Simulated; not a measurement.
# LaSF: interstitial H

Aim: put interstitial H into a supercell of LaSF, relax it, and see where its spin, its levels and any extra charge sit.

Program: an electronic-structure code. Level of theory: DFT PBE, scalar-relativistic, plane waves, PAW. These are calculated values, not measurements.

## (1) The starting structure

It takes space group P4/nmm (No. 129, tetragonal). The conventional cell has a = 4.044 Å, b = 4.044 Å, c = 7.004 Å, α = 90.00°, β = 90.00°, γ = 90.00°. La (site symmetry 4mm) has 4 F at 2.59 Å and 5 S at 2.94 to 2.98 Å as nearest neighbours. Around S (site symmetry 4mm) lie 5 La at 2.94 to 2.98 Å. F (site symmetry -4m2) is surrounded by 4 La at 2.59 Å.

Coordinates:

```cif
data_structure
_symmetry_space_group_name_H-M 'P4/nmm:1'
_symmetry_Int_Tables_number 129
_cell_length_a 4.0438
_cell_length_b 4.0438
_cell_length_c 7.0041
_cell_angle_alpha 90.000
_cell_angle_beta 90.000
_cell_angle_gamma 90.000
_cell_volume 114.53
loop_
_atom_site_label
_atom_site_type_symbol
_atom_site_symmetry_multiplicity
_atom_site_Wyckoff_symbol
_atom_site_fract_x
_atom_site_fract_y
_atom_site_fract_z
_atom_site_occupancy
La1 La 2 c 0.50000 0.00000 0.23005 1
S1 S 2 c 0.50000 0.00000 0.65040 1
F1 F 2 a 0.00000 0.00000 0.00000 1
```

The runs take a perfect supercell of 48 atoms; the defect goes to fractional position (1.000, 0.500, 0.750).

## (2) The perfect supercell

Input file input.yaml:

```yaml
crystal:
  lattice:
    - [4.0438, -4.0438, -7.0041]
    - [4.0438, -4.0438, 7.0041]
    - [-8.0876, -8.0876, 0.0]
  atoms:
    - { symbol: La, position: [0.009975, 0.240025, 0.875] }
    - { symbol: La, position: [0.509975, 0.740025, 0.875] }
    - { symbol: La, position: [0.759975, 0.990025, 0.625] }
    - { symbol: La, position: [0.259975, 0.490025, 0.625] }
    - { symbol: La, position: [0.509975, 0.740025, 0.375] }
    - { symbol: La, position: [0.009975, 0.240025, 0.375] }
    - { symbol: La, position: [0.259975, 0.490025, 0.125] }
    - { symbol: La, position: [0.759975, 0.990025, 0.125] }
    - { symbol: La, position: [0.490025, 0.259975, 0.875] }
    - { symbol: La, position: [0.990025, 0.759975, 0.875] }
    - { symbol: La, position: [0.240025, 0.009975, 0.625] }
    - { symbol: La, position: [0.740025, 0.509975, 0.625] }
    - { symbol: La, position: [0.990025, 0.759975, 0.375] }
    - { symbol: La, position: [0.490025, 0.259975, 0.375] }
    - { symbol: La, position: [0.740025, 0.509975, 0.125] }
    - { symbol: La, position: [0.240025, 0.009975, 0.125] }
    - { symbol: S, position: [0.7998, 0.4502, 0.875] }
    - { symbol: S, position: [0.2998, 0.9502, 0.875] }
    - { symbol: S, position: [0.5498, 0.2002, 0.625] }
    - { symbol: S, position: [0.0498, 0.7002, 0.625] }
    - { symbol: S, position: [0.2998, 0.9502, 0.375] }
    - { symbol: S, position: [0.7998, 0.4502, 0.375] }
    - { symbol: S, position: [0.0498, 0.7002, 0.125] }
    - { symbol: S, position: [0.5498, 0.2002, 0.125] }
    - { symbol: S, position: [0.7002, 0.0498, 0.875] }
    - { symbol: S, position: [0.2002, 0.5498, 0.875] }
    - { symbol: S, position: [0.4502, 0.7998, 0.625] }
    - { symbol: S, position: [0.9502, 0.2998, 0.625] }
    - { symbol: S, position: [0.2002, 0.5498, 0.375] }
    - { symbol: S, position: [0.7002, 0.0498, 0.375] }
    - { symbol: S, position: [0.9502, 0.2998, 0.125] }
    - { symbol: S, position: [0.4502, 0.7998, 0.125] }
    - { symbol: F, position: [0.0, 0.0, 0.0] }
    - { symbol: F, position: [0.5, 0.5, 0.0] }
    - { symbol: F, position: [0.75, 0.75, 0.75] }
    - { symbol: F, position: [0.25, 0.25, 0.75] }
    - { symbol: F, position: [0.5, 0.5, 0.5] }
    - { symbol: F, position: [0.0, 0.0, 0.5] }
    - { symbol: F, position: [0.25, 0.25, 0.25] }
    - { symbol: F, position: [0.75, 0.75, 0.25] }
    - { symbol: F, position: [0.0, 0.0, 0.75] }
    - { symbol: F, position: [0.5, 0.5, 0.75] }
    - { symbol: F, position: [0.75, 0.75, 0.5] }
    - { symbol: F, position: [0.25, 0.25, 0.5] }
    - { symbol: F, position: [0.5, 0.5, 0.25] }
    - { symbol: F, position: [0.0, 0.0, 0.25] }
    - { symbol: F, position: [0.25, 0.25, 0.0] }
    - { symbol: F, position: [0.75, 0.75, 0.0] }
basis:
  ecutwfc: 420
  fft_grid_basis: typed
kpoints:
  mp_grid: { grid: [2, 2, 1] }
hamiltonian:
  xc: pbe
scf:
  occupations: { method: gaussian, width: 0.05 }
output:
  forces: true
  stress: false
  eigenvalues: true
  bader: false
  write_density: true
  volumetric_format: npy
```

Command:

```bash
$ dft run input.yaml --threads 4 --pin off --max-ram 10240MiB --backend cpu --events-out ev --progress --plain --runs-dir out
```

Log, shortened:

```text
Warning: RAYON_NUM_THREADS=4 ignored (pool sized by the plan → 4); use --threads N
[...]
Pseudopotentials: kind: paw
Pseudopotential: La, paw, valence charge 11, recommended cutoff 420 eV (normal), La.paw
Pseudopotential: S, paw, valence charge 6, recommended cutoff 420 eV (normal), S.paw
Pseudopotential: F, paw, valence charge 7, recommended cutoff 420 eV (normal), F.paw
Functional definition: PBE
[...]
Crystal: 48 atoms, lattice volume = 916.266 Å³
Basis set: ecut = 420 eV, 17879 PW (Γ), exchange–correlation on 128×128×160 points (8 copies of the dense FFT grid, shifted against one another)
Bands: 240, of which v1, the nominal top of the filled ones, is band 192 counted from 1 (191 counted from 0)
[...]
SCF iter   7: F=-127472.865977 eV  HF=-127472.865977 eV  |F-HF|=2.10e-9  |Δ(HF+E_count)|=   2.43e-7  Δρ=1.60e-6  dr2=3.01e-8  ethr=2.60e-11  ⟨swp⟩=16.7  Hψ=3420  notcnv=0
[...]
SCF converged after 7 iterations
Free energy (F): -127472.865977 eV
[...]
E sigma→0 (E₀):  -127472.865977 eV
Fermi energy:    9.918821 eV
[...]
--- Forces (eV/Å), atoms counted from 1 ---
  atom   1  La     0.00000000    -0.00000000     0.08848823
  atom   2  La     0.00000000    -0.00000000     0.08848823
  atom   3  La     0.00000000     0.00000000     0.08848823
  atom   4  La     0.00000000    -0.00000000     0.08848823
  atom   5  La    -0.00000000     0.00000000     0.08848823
  atom   6  La     0.00000000     0.00000000     0.08848823
  atom   7  La     0.00000000     0.00000000     0.08848823
  atom   8  La     0.00000000    -0.00000000     0.08848823
[...]
--- Band table (eV) ---
[...]
```

It took 14 s on 4 threads of Arm Neoverse V1, shared host; peak memory 3.5 GiB.

## (3) Relaxing the defect cell


Changes to input.yaml since step 2:

```diff
@@ -6,6 +6,6 @@
   atoms:
-    - { symbol: La, position: [0.009975, 0.240025, 0.875] }
+    - { symbol: La, position: [0.0119116009, 0.2370606665, 0.8726610098] }
     - { symbol: La, position: [0.509975, 0.740025, 0.875] }
     - { symbol: La, position: [0.759975, 0.990025, 0.625] }
-    - { symbol: La, position: [0.259975, 0.490025, 0.625] }
+    - { symbol: La, position: [0.2595931781, 0.4876105855, 0.6245613216] }
     - { symbol: La, position: [0.509975, 0.740025, 0.375] }
@@ -15,5 +15,5 @@
     - { symbol: La, position: [0.490025, 0.259975, 0.875] }
-    - { symbol: La, position: [0.990025, 0.759975, 0.875] }
+    - { symbol: La, position: [0.9884951467, 0.7669018747, 0.8778083784] }
     - { symbol: La, position: [0.240025, 0.009975, 0.625] }
-    - { symbol: La, position: [0.740025, 0.509975, 0.625] }
+    - { symbol: La, position: [0.7410240672, 0.5082333596, 0.6269426896] }
     - { symbol: La, position: [0.990025, 0.759975, 0.375] }
@@ -22,6 +22,6 @@
     - { symbol: La, position: [0.240025, 0.009975, 0.125] }
-    - { symbol: S, position: [0.7998, 0.4502, 0.875] }
+    - { symbol: S, position: [0.7992376243, 0.4526926953, 0.8706417049], spin: 0.5 }
     - { symbol: S, position: [0.2998, 0.9502, 0.875] }
     - { symbol: S, position: [0.5498, 0.2002, 0.625] }
-    - { symbol: S, position: [0.0498, 0.7002, 0.625] }
+    - { symbol: S, position: [0.0455390985, 0.7025422692, 0.6291388475], spin: 0.5 }
     - { symbol: S, position: [0.2998, 0.9502, 0.375] }
@@ -31,5 +31,5 @@
     - { symbol: S, position: [0.7002, 0.0498, 0.875] }
-    - { symbol: S, position: [0.2002, 0.5498, 0.875] }
+    - { symbol: S, position: [0.1999819933, 0.5503132239, 0.8794977529], spin: 0.5 }
     - { symbol: S, position: [0.4502, 0.7998, 0.625] }
-    - { symbol: S, position: [0.9502, 0.2998, 0.625] }
+    - { symbol: S, position: [0.9513941283, 0.3016243052, 0.6200927371], spin: 0.5 }
     - { symbol: S, position: [0.2002, 0.5498, 0.375] }
@@ -54,2 +54,5 @@
     - { symbol: F, position: [0.75, 0.75, 0.0] }
+    - { symbol: H, position: [1.0012629043, 0.4993789521, 0.7496794146], spin: 0.5 }
+magnetization:
+  spin_polarized: true
 basis:
@@ -66,5 +69,10 @@
   stress: false
-  eigenvalues: true
+  eigenvalues: false
   bader: false
-  write_density: true
+  write_density: false
   volumetric_format: npy
+  populations: true
+relax:
+  adjacent_minimum: "off"
+  max_steps: 30
+  f_tol: 0.05
```

Command:

```bash
$ dft run input.yaml --threads 4 --pin off --max-ram 10240MiB --backend cpu --events-out ev --progress --plain --runs-dir out
```

Log:

```text
settings of this run that can trade accuracy for cost: output.eigenvalues: false. Do not mix this run's numbers with those of runs without the same settings; the input reference describes each key
Warning: RAYON_NUM_THREADS=4 ignored (pool sized by the plan → 4); use --threads N
La: projections on atomic orbitals take those of the free atom [Kr 4d10] 4f0 5s2 5p6 5d1 6s2, of charge +0.00 (hamiltonian.pseudopotentials.projection_atoms); the dataset's partial waves leave at most 1.9e-5 of an orbital's norm unspanned inside its sphere
Engine: dft, aarch64-unknown-linux-gnu
[... 4 set-up lines as earlier in the session ...]
Pseudopotential: H, paw, valence charge 1, recommended cutoff 420 eV (normal), H.paw
[... 1 set-up line as earlier in the session ...]
  parameter kappa = 0.804
  parameter beta = 0.06672455060314922
  exchange = pbe_x(kappa = kappa, mu = beta*pi^2/3)
  correlation = pbe_c(beta = beta)
Crystal: 49 atoms, lattice volume = 916.266 Å³
Basis set: ecut = 420 eV, 17879 PW (Γ), exchange–correlation on 128×128×160 points (8 copies of the dense FFT grid, shifted against one another)
Bands: 243, of which v1, the nominal top of the filled ones, is band 193 counted from 1 (192 counted from 0)
Symmetry: 1 space group operations
Space group: P1 (ITA 1), of the structure as read, at distance tolerance 9.7e-5 Å
Magnetic group: BNS 1.1 (UNI 1), of the structure as read, at distance tolerance 9.7e-5 Å
k-points: 4
Non-local potential: La, projectors of the file, l = 0: 3, l = 1: 2, l = 2: 2, l = 3: 3
Non-local potential: S, projectors of the file, l = 0: 2, l = 1: 2, l = 2: 2
Non-local potential: F, projectors of the file, l = 0: 2, l = 1: 2, l = 2: 1
Non-local potential: H, projectors of the file, l = 0: 2, l = 1: 1
PAW form: soft (Blöchl's): semilocal exchange-correlation on the pseudo side does not see the compensation charge
PAW one-centre angular grid: La, 590 points (default); XC on 64 Gauss nodes
PAW one-centre angular grid: S, 110 points (default); XC on 64 Gauss nodes
PAW one-centre angular grid: F, 110 points (default); XC on 64 Gauss nodes
PAW one-centre angular grid: H, 110 points (default); XC on 64 Gauss nodes
Initial density: superposition of atomic densities (chi_scale 0.1, normalization cell, long waves kept (reshape's long-wave potential 0.76 eV rms))
Starting moments: Σ|m| = 2.5 μB on 5 of 49 sites
Initial wavefunctions: pseudopotential atomic-orbital guess
Functional: x = pbe(κ = 0.804, μ = 0.2195149727645171), c = pbe(β = 0.06672455060314922)
SCF iter   1: F=—  HF=-127751.302781 eV  |F-HF|=—  |Δ(HF+E_count)|=         —  Δρ=2.98e-1 (↑2.98e-1 ↓2.98e-1)  dr2=5.67e3  dr2_m=1.80e-1  M=0.895 μB ∫|m|=0.943 μB  β_m=0.30  ethr=3.10e-3  ⟨swp⟩=6.0  Hψ=8409  notcnv=0
Mixer restart at iter 1: flushing history
preconditioner: auto → Kerker (q_TF=auto, 2.361 Å⁻¹)  [metal: Δε(μ)=0.006 eV  Ē_g=9.324 eV  σ=0.050 eV  W_gap=0.07  n_scr=192 (ndim 8)  ℏωp=23.0 eV  f_vac=0.000  D(μ)=222.98/eV (n_scr^D=4490)]
spin=Collinear: Kerker preconditioning applied to the charge; magnetization (m = ρ↑ − ρ↓) channel mixes plain (no charge-response kernel on spin).
SCF iter   2: F=—  HF=-127573.452234 eV  |F-HF|=—  |Δ(HF+E_count)|=    1.78e2  Δρ=9.32e-2 (↑9.31e-2 ↓9.32e-2)  dr2=2.71e2  dr2_m=5.11e-2  M=0.987 μB ∫|m|=1.056 μB  β_m=0.27  ethr=3.10e-3  ⟨swp⟩=18.5  Hψ=23977  notcnv=0  defer=81
preconditioner: auto → Resta (q_TF=auto, 2.361 Å⁻¹)  ε∞=4.1  [insulator: Δε(μ)=0.147 eV  Ē_g=12.554 eV  σ=0.050 eV  W_gap=0.96  n_scr=192 (ndim 8)  ℏωp=22.0 eV  f_vac=0.000  D(μ)=0.90/eV (n_scr^D=0)  ε∞_Penn≈4.1]
spin=Collinear: Resta preconditioning applied to the charge; magnetization (m = ρ↑ − ρ↓) channel mixes plain (no charge-response kernel on spin).
[... 122 lines left out ...]
    - { symbol: S, position: [0.05110993215209686, 0.6936568622839114, 0.6341585614684286] }
    - { symbol: S, position: [0.2978410375779521, 0.9459558310091072, 0.3747577338148044] }
    - { symbol: S, position: [0.799094517229362, 0.4472156067355304, 0.37479903937542997] }
    - { symbol: S, position: [0.04765162973356246, 0.6974528332965371, 0.12368920860656714] }
    - { symbol: S, position: [0.546197247401393, 0.19904878981843338, 0.12370833027485376] }
    - { symbol: S, position: [0.6970254927610384, 0.04804457707804377, 0.8750207666379848] }
    - { symbol: S, position: [0.19520943817026207, 0.5494486232654858, 0.8657374207231396] }
    - { symbol: S, position: [0.4470057132843288, 0.7950444412168787, 0.6243217447029982] }
    - { symbol: S, position: [0.9500111822611326, 0.2980673015512844, 0.6244020769267183] }
    - { symbol: S, position: [0.1974626533259777, 0.5476303678252948, 0.37491234521264527] }
    - { symbol: S, position: [0.6979616748146741, 0.04721968968997492, 0.37529302794763963] }
    - { symbol: S, position: [0.94711165484787, 0.29929660892267806, 0.1247915251831079] }
    - { symbol: S, position: [0.4458544888069638, 0.797871547237254, 0.12471071256140584] }
    - { symbol: F, position: [-0.0044081723307499675, 0.0007380657761342107, 0.002288612442308201] }
    - { symbol: F, position: [0.4891234443033438, 0.4997936473320213, -0.003956616267765306] }
    - { symbol: F, position: [0.746925834893508, 0.7496320878255205, 0.750607335063707] }
    - { symbol: F, position: [0.24815985333968646, 0.24740150862265212, 0.7490992708582098] }
    - { symbol: F, position: [0.5003556424269401, 0.4963689913884647, 0.49695157670960877] }
    - { symbol: F, position: [-0.0013375668686967579, -0.007600298027229204, 0.5020039837214542] }
    - { symbol: F, position: [0.24760635918114224, 0.24819112451778888, 0.24911911845130566] }
    - { symbol: F, position: [0.7483548926237885, 0.747839977942134, 0.2503904184082494] }
    - { symbol: F, position: [-0.004347815837021587, -0.0018344840706856578, 0.7506432973355032] }
    - { symbol: F, position: [0.4976478533563099, 0.4969715798856985, 0.7489916612178334] }
    - { symbol: F, position: [0.7526687120579707, 0.7465111003550364, 0.5019005429972715] }
    - { symbol: F, position: [0.2488010032526174, 0.2447568276060253, 0.4970456235228347] }
    - { symbol: F, position: [0.49693924940576617, 0.4974970704113877, 0.24904414831791705] }
    - { symbol: F, position: [-0.0027669814693722615, -0.0032708006812936265, 0.25040394690599843] }
    - { symbol: F, position: [0.24522049287361963, 0.2554653228026699, -0.003612342379001335] }
    - { symbol: F, position: [0.7443978396531948, 0.7495151889995412, 0.00218743850070946] }
    - { symbol: H, position: [1.1269750404376886, 0.6142393012475148, 0.7645115327838661] }
--- Löwdin populations: 49 sites ---
  site symbol       q [e]    m [muB]
     0     La     10.2302    -0.0000
     1     La     10.2303    -0.0000
     2     La     10.2313    -0.0000
     3     La     10.2118    -0.0000
     4     La     10.2329    -0.0000
     5     La     10.2327    -0.0000
     6     La     10.2108    -0.0000
     7     La     10.2415    -0.0000
     8     La     10.2238     0.0000
     9     La     10.2071     0.0000
    10     La     10.2303     0.0000
    11     La     10.2306     0.0000
    12     La     10.2034     0.0000
    13     La     10.2389     0.0000
    14     La     10.2325     0.0000
    15     La     10.2325     0.0000
    16      S      6.3420    -0.0000
    17      S      6.3409    -0.0000
    18      S      6.3246    -0.0000
    19      S      6.3217     0.0000
    20      S      6.3239    -0.0000
    21      S      6.3240    -0.0000
    22      S      6.3239    -0.0000
    23      S      6.3123    -0.0000
    24      S      6.3190     0.0000
    25      S      6.2209     0.0000
    26      S      6.3339     0.0000
    27      S      6.3346     0.0000
    28      S      6.3089     0.0000
    29      S      6.3033     0.0000
    30      S      6.3242     0.0000
    31      S      6.3247     0.0000
    32      F      7.3977     0.0000
    33      F      7.4242    -0.0000
    34      F      7.4073    -0.0000
    35      F      7.4150    -0.0000
    36      F      7.3996     0.0000
    37      F      7.4185    -0.0000
    38      F      7.4107    -0.0000
    39      F      7.4129    -0.0000
    40      F      7.4071    -0.0000
    41      F      7.4148     0.0000
    42      F      7.4184    -0.0000
    43      F      7.3996     0.0000
    44      F      7.4109    -0.0000
    45      F      7.4130     0.0000
    46      F      7.4240    -0.0000
    47      F      7.3981    -0.0000
    48      H      0.8734    -0.0000
  spilling = 0.002211 (of n_electrons = 385.000000)
settings of this run that can trade accuracy for cost: output.eigenvalues: false. Do not mix this run's numbers with those of runs without the same settings; the input reference describes each key
```

It took 15 min on 4 threads of Arm Neoverse V1, shared host; peak memory 5 GiB.

| step | energy from step 1 (eV) | largest force component (eV/Å) |
| --- | --- | --- |
| 1 | 0.000 | 0.463 |
| 2 | 0.234 | 1.128 |
| 3 | -0.113 | 0.101 |
| 4 | -0.137 | 0.192 |
| 5 | -0.202 | 0.431 |
| 6 | -0.371 | 0.795 |
| 7 | -0.589 | 0.453 |
| 8 | -0.552 | 2.307 |
| 9 | -0.668 | 0.408 |
| 10 | -0.687 | 0.161 |
| 11 | -0.697 | 0.048 |
| 12 | -0.697 | 0.048 |
| 13 | -0.700 | 0.046 |
| 14 | -0.703 | 0.079 |
| 15 | -0.713 | 0.239 |
| 16 | -0.734 | 0.360 |
| 17 | -0.774 | 0.117 |
| 18 | -0.792 | 0.027 |

(Continued in part 2 of 4.)
